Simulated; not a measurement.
**PbTe (Pm-3m): from the listed cell to zero pressure**

Where does the pressure of PbTe (Pm-3m) vanish? Each run's pressure sets the next volume.

Computed with an electronic-structure code (DFT PBEsol, scalar-relativistic, plane waves, PAW, unless a step's input says otherwise).

### Step 1. The starting structure

Symmetry: Pm-3m, No. 221, cubic system. Conventional cell: a = 4.002 Å, b = 4.002 Å, c = 4.002 Å, α = 90.00°, β = 90.00°, γ = 90.00°. Around Te (site symmetry m-3m) lie 8 Pb at 3.47 Å. Around Pb (site symmetry m-3m) lie 8 Te at 3.47 Å.

Structure file:

```
Te Pb
1.0
     4.00229    0.00000    0.00000
     0.00000    4.00229    0.00000
     0.00000    0.00000    4.00229
Te Pb
1 1
Direct
  0.50000 0.50000 0.50000
  0.00000 0.00000 0.00000
```

### Step 2. First run, at the start cell

input.yaml reads:

```yaml
crystal:
  lattice:
    - [4.002287, 0.0, 0.0]
    - [0.0, 4.002287, 0.0]
    - [0.0, 0.0, 4.002287]
  atoms:
    - { symbol: Te, position: [0.5, 0.5, 0.5] }
    - { symbol: Pb, position: [0.0, 0.0, 0.0] }
basis:
  ecutwfc: 420
  ecutrho_ratio: 4
kpoints:
  mp_grid: { grid: [8, 8, 8] }
hamiltonian:
  xc: pbesol
scf:
  occupations: { method: gaussian, width: 0.05 }
output:
  forces: true
  stress: true
  eigenvalues: true
```

Launch:

```console
$ dft run input.yaml --threads 1 --pin off --max-ram 2560MiB --backend cpu --events-out ev --progress --plain --runs-dir out
```

Standard output, cut to the lines that bear on the results:

```text
Warning: RAYON_NUM_THREADS=1 ignored (pool sized by the plan → 1); use --threads N
[...]
Pseudopotentials: kind: paw
Pseudopotential: Te, paw, valence charge 16, recommended cutoff 420 eV (normal), Te.paw
Pseudopotential: Pb, paw, valence charge 14, recommended cutoff 420 eV (normal), Pb.paw
Functional definition: PBEsol
[...]
Crystal: 2 atoms, lattice volume = 64.110 Å³
Basis set: ecut = 420 eV, 1237 PW (Γ), exchange–correlation on 54×54×54 points (8 copies of the dense FFT grid, shifted against one another)
Bands: 19, of which v1, the nominal top of the filled ones, is band 15 counted from 1 (14 counted from 0)
Symmetry: 48 space group operations
Space group: Pm-3m (ITA 221), of the structure as read, at distance tolerance 4.0e-5 Å
k-points: 35 of 512
[...]
SCF iter   1: F=—  HF=-18656.766967 eV  |F-HF|=—  |Δ(HF+E_count)|=         —  Δρ=2.35e-3  dr2=5.23e-3  ethr=1.77e-3  ⟨swp⟩=6.7  Hψ=3485  notcnv=0
[...]
SCF iter   6: F=-18656.763929 eV  HF=-18656.763929 eV  |F-HF|=1.05e-9  |Δ(HF+E_count)|=   1.76e-8  Δρ=2.03e-6  dr2=2.11e-9  ethr=1.89e-10  ⟨swp⟩=3.7  Hψ=3060  notcnv=0
[...]
SCF converged after 6 iterations
Free energy (F): -18656.763929 eV
[...]
E sigma→0 (E₀):  -18656.763109 eV
Entropy (-TS):   -0.001639 eV (-0.820 meV/atom)
Fermi energy:    9.478754 eV
[...]
--- Forces (eV/Å), atoms counted from 1 ---
  atom   1  Te     0.00000000     0.00000000    -0.00000000
  atom   2  Pb    -0.00000000     0.00000000    -0.00000000
[...]
--- Stress (GPa, compression-positive) ---
       -2.598471       0.000000       0.000000
        0.000000      -2.598471       0.000000
        0.000000       0.000000      -2.598471
  P = ⅓ Tr σ = -2.5985 GPa (-25.985 kbar)
--- Band table (eV; the first three rows and the last of 35) ---
  k-point 0: bands = ["-26.7695", "-26.7695", "-26.7677", "-26.7677", "-26.7677", "-7.6185", "-7.6185", "-7.5352", "-7.5352", "-7.5352", "-2.7117", "2.6731", "7.9005", "7.9005", "7.9005", "13.4398", "13.4398", "14.6912", "14.6912"]
[...]
```

It took 2.4 s on 1 thread of Arm Neoverse V2, shared host; peak memory 0.33 GiB.

Read off: volume 32.055 Å³/atom, pressure -2.60 GPa, metallic.

### Step 3. Next volume, run 2

input.yaml: that of step 2 with these lines changed.

```diff
@@ -2,5 +2,5 @@
   lattice:
-    - [4.002287, 0.0, 0.0]
-    - [0.0, 4.002287, 0.0]
-    - [0.0, 0.0, 4.002287]
+    - [3.9790415235, 0.0, 0.0]
+    - [0.0, 3.9790415235, 0.0]
+    - [0.0, 0.0, 3.9790415235]
   atoms:
```

Launch:

```console
$ dft run input.yaml --threads 1 --pin off --max-ram 2560MiB --backend cpu --events-out ev --progress --plain --runs-dir out
```

Standard output, cut to the lines that bear on the results:

```text
Warning: RAYON_NUM_THREADS=1 ignored (pool sized by the plan → 1); use --threads N
[...]
[... 4 set-up lines as earlier in the session ...]
[...]
Crystal: 2 atoms, lattice volume = 62.999 Å³
Basis set: ecut = 420 eV, 1237 PW (Γ), exchange–correlation on 54×54×54 points (8 copies of the dense FFT grid, shifted against one another)
Bands: 19, of which v1, the nominal top of the filled ones, is band 15 counted from 1 (14 counted from 0)
[... 2 set-up lines as earlier in the session ...]
k-points: 35 of 512
[...]
SCF iter   1: F=—  HF=-18656.783153 eV  |F-HF|=—  |Δ(HF+E_count)|=         —  Δρ=2.53e-3  dr2=6.46e-3  ethr=1.77e-3  ⟨swp⟩=6.8  Hψ=3492  notcnv=0
[...]
SCF iter   6: F=-18656.779824 eV  HF=-18656.779824 eV  |F-HF|=4.84e-10  |Δ(HF+E_count)|=   2.33e-7  Δρ=9.58e-6  dr2=7.52e-8  ethr=3.33e-10  ⟨swp⟩=5.3  Hψ=3410  notcnv=0
[...]
SCF converged after 6 iterations
Free energy (F): -18656.779824 eV
[...]
E sigma→0 (E₀):  -18656.778650 eV
Entropy (-TS):   -0.002348 eV (-1.174 meV/atom)
Fermi energy:    9.727865 eV
[...]
--- Forces (eV/Å), atoms counted from 1 ---
  atom   1  Te     0.00000000    -0.00000000    -0.00000000
  atom   2  Pb     0.00000000     0.00000000     0.00000000
[...]
--- Stress (GPa, compression-positive) ---
       -1.989709       0.000000       0.000000
       -0.000000      -1.989709       0.000000
        0.000000       0.000000      -1.989709
  P = ⅓ Tr σ = -1.9897 GPa (-19.897 kbar)
--- Band table (eV; the first three rows and the last of 35) ---
  k-point 0: bands = ["-26.5483", "-26.5483", "-26.5463", "-26.5463", "-26.5463", "-7.3532", "-7.3532", "-7.2652", "-7.2652", "-7.2652", "-2.5724", "2.9814", "8.1150", "8.1150", "8.1150", "13.6706", "13.6706", "15.0614", "15.0614"]
[...]
```

Run time: 2.5 s. Hardware: 1 thread of Arm Neoverse V2, shared host; peak memory 0.33 GiB.

In short: volume 31.500 Å³/atom, pressure -1.99 GPa, no gap.

### Step 4. Next volume, run 3

input.yaml: that of step 3 with these lines changed.

```diff
@@ -2,5 +2,5 @@
   lattice:
-    - [3.9790415235, 0.0, 0.0]
-    - [0.0, 3.9790415235, 0.0]
-    - [0.0, 0.0, 3.9790415235]
+    - [3.91446765, 0.0, 0.0]
+    - [0.0, 3.91446765, 0.0]
+    - [0.0, 0.0, 3.91446765]
   atoms:
```

Launch:

```console
$ dft run input.yaml --threads 1 --pin off --max-ram 2560MiB --backend cpu --events-out ev --progress --plain --runs-dir out
```

Standard output, cut to the lines that bear on the results:

```text
Warning: RAYON_NUM_THREADS=1 ignored (pool sized by the plan → 1); use --threads N
[...]
[... 4 set-up lines as earlier in the session ...]
[...]
Crystal: 2 atoms, lattice volume = 59.982 Å³
Basis set: ecut = 420 eV, 1189 PW (Γ), exchange–correlation on 54×54×54 points (8 copies of the dense FFT grid, shifted against one another)
Bands: 19, of which v1, the nominal top of the filled ones, is band 15 counted from 1 (14 counted from 0)
[... 1 set-up line as earlier in the session ...]
Space group: Pm-3m (ITA 221), of the structure as read, at distance tolerance 3.9e-5 Å
k-points: 35 of 512
[...]
SCF iter   1: F=—  HF=-18656.806517 eV  |F-HF|=—  |Δ(HF+E_count)|=         —  Δρ=3.40e-3  dr2=1.47e-2  ethr=1.77e-3  ⟨swp⟩=6.8  Hψ=3471  notcnv=0
[...]
SCF iter   6: F=-18656.801166 eV  HF=-18656.801166 eV  |F-HF|=3.91e-9  |Δ(HF+E_count)|=   2.36e-7  Δρ=9.12e-6  dr2=3.11e-8  ethr=3.33e-10  ⟨swp⟩=6.4  Hψ=3417  notcnv=0
[...]
SCF converged after 6 iterations
Free energy (F): -18656.801166 eV
[...]
E sigma→0 (E₀):  -18656.799593 eV
Entropy (-TS):   -0.003146 eV (-1.573 meV/atom)
Fermi energy:    10.458759 eV
[...]
--- Forces (eV/Å), atoms counted from 1 ---
  atom   1  Te     0.00000000    -0.00000000    -0.00000000
  atom   2  Pb    -0.00000000     0.00000000     0.00000000
[...]
--- Stress (GPa, compression-positive) ---
       -0.219005       0.000000       0.000000
        0.000000      -0.219005       0.000000
        0.000000      -0.000000      -0.219005
  P = ⅓ Tr σ = -0.2190 GPa (-2.190 kbar)
--- Band table (eV; the first three rows and the last of 35) ---
  k-point 0: bands = ["-25.9337", "-25.9337", "-25.9310", "-25.9310", "-25.9310", "-6.5838", "-6.5838", "-6.4812", "-6.4812", "-6.4812", "-2.1797", "3.8758", "8.7302", "8.7302", "8.7302", "14.3386", "14.3386", "16.1347", "16.1347"]
[...]
```

Wall time 2.4 s (1 thread of Arm Neoverse V2, shared host); peak memory 0.33 GiB.

Read off: volume 29.991 Å³/atom, pressure -0.22 GPa, no gap.

### Step 5. Next volume, run 4

input.yaml: that of step 4 with these lines changed.

```diff
@@ -2,5 +2,5 @@
   lattice:
-    - [3.91446765, 0.0, 0.0]
-    - [0.0, 3.91446765, 0.0]
-    - [0.0, 0.0, 3.91446765]
+    - [3.9074519992, 0.0, 0.0]
+    - [0.0, 3.9074519992, 0.0]
+    - [0.0, 0.0, 3.9074519992]
   atoms:
```

Launch:

```console
$ dft run input.yaml --threads 1 --pin off --max-ram 2560MiB --backend cpu --events-out ev --progress --plain --runs-dir out
```

Standard output, cut to the lines that bear on the results:

```text
Warning: RAYON_NUM_THREADS=1 ignored (pool sized by the plan → 1); use --threads N
[...]
[... 4 set-up lines as earlier in the session ...]
[...]
Crystal: 2 atoms, lattice volume = 59.660 Å³
Basis set: ecut = 420 eV, 1189 PW (Γ), exchange–correlation on 54×54×54 points (8 copies of the dense FFT grid, shifted against one another)
Bands: 19, of which v1, the nominal top of the filled ones, is band 15 counted from 1 (14 counted from 0)
[... 2 set-up lines as earlier in the session ...]
k-points: 35 of 512
[...]
SCF iter   1: F=—  HF=-18656.806914 eV  |F-HF|=—  |Δ(HF+E_count)|=         —  Δρ=3.44e-3  dr2=1.48e-2  ethr=1.77e-3  ⟨swp⟩=6.7  Hψ=3459  notcnv=0
[...]
SCF iter   6: F=-18656.801386 eV  HF=-18656.801386 eV  |F-HF|=3.34e-8  |Δ(HF+E_count)|=   3.96e-7  Δρ=1.16e-5  dr2=7.60e-8  ethr=3.33e-10  ⟨swp⟩=5.0  Hψ=3628  notcnv=0
[...]
SCF converged after 6 iterations
Free energy (F): -18656.801386 eV
[...]
E sigma→0 (E₀):  -18656.799862 eV
Entropy (-TS):   -0.003049 eV (-1.524 meV/atom)
Fermi energy:    10.539922 eV
[...]
--- Forces (eV/Å), atoms counted from 1 ---
  atom   1  Te     0.00000000     0.00000000    -0.00000000
  atom   2  Pb    -0.00000000     0.00000000     0.00000000
[...]
--- Stress (GPa, compression-positive) ---
        0.001649      -0.000000       0.000000
        0.000000       0.001649       0.000000
       -0.000000      -0.000000       0.001649
  P = ⅓ Tr σ = 0.0016 GPa (0.016 kbar)
--- Band table (eV; the first three rows and the last of 35) ---
  k-point 0: bands = ["-25.8654", "-25.8654", "-25.8626", "-25.8626", "-25.8626", "-6.4972", "-6.4972", "-6.3929", "-6.3929", "-6.3929", "-2.1360", "3.9768", "8.7993", "8.7993", "8.7993", "14.4139", "14.4139", "16.2556", "16.2556"]
[...]
```

Wall time 2.4 s (1 thread of Arm Neoverse V2, shared host); peak memory 0.33 GiB.

Result: volume 29.830 Å³/atom, pressure 0.00 GPa, a metal on this mesh.

### Step 6. The runs together

| run | functional | volume (Å³/atom) | pressure (GPa) | energy from the first of its functional (meV/atom) | k mesh |
| --- | --- | --- | --- | --- | --- |
| 1 | PBEsol | 32.055 | -2.60 | 0.0 | 8×8×8 |
| 2 | PBEsol | 31.500 | -1.99 | -7.8 | 8×8×8 |
| 3 | PBEsol | 29.991 | -0.22 | -18.2 | 8×8×8 |
| 4 | PBEsol | 29.830 | 0.00 | -18.4 | 8×8×8 |

### Step 7. What came out

```
         quantity                                                                      value
           volume                                                             29.830 Å³/atom
         pressure                                                                   0.00 GPa
conventional cell  a = 3.907 Å, b = 3.907 Å, c = 3.907 Å, α = 90.00°, β = 90.00°, γ = 90.00°
  gap on the mesh                                                               none (metal)
```

**Reading.** The volume went from 32.05 to 29.83 Å³/atom (-6.9 %), where 0.00 GPa is left. For elements this heavy, spin–orbit coupling would shift levels and gaps; it isn't included here.
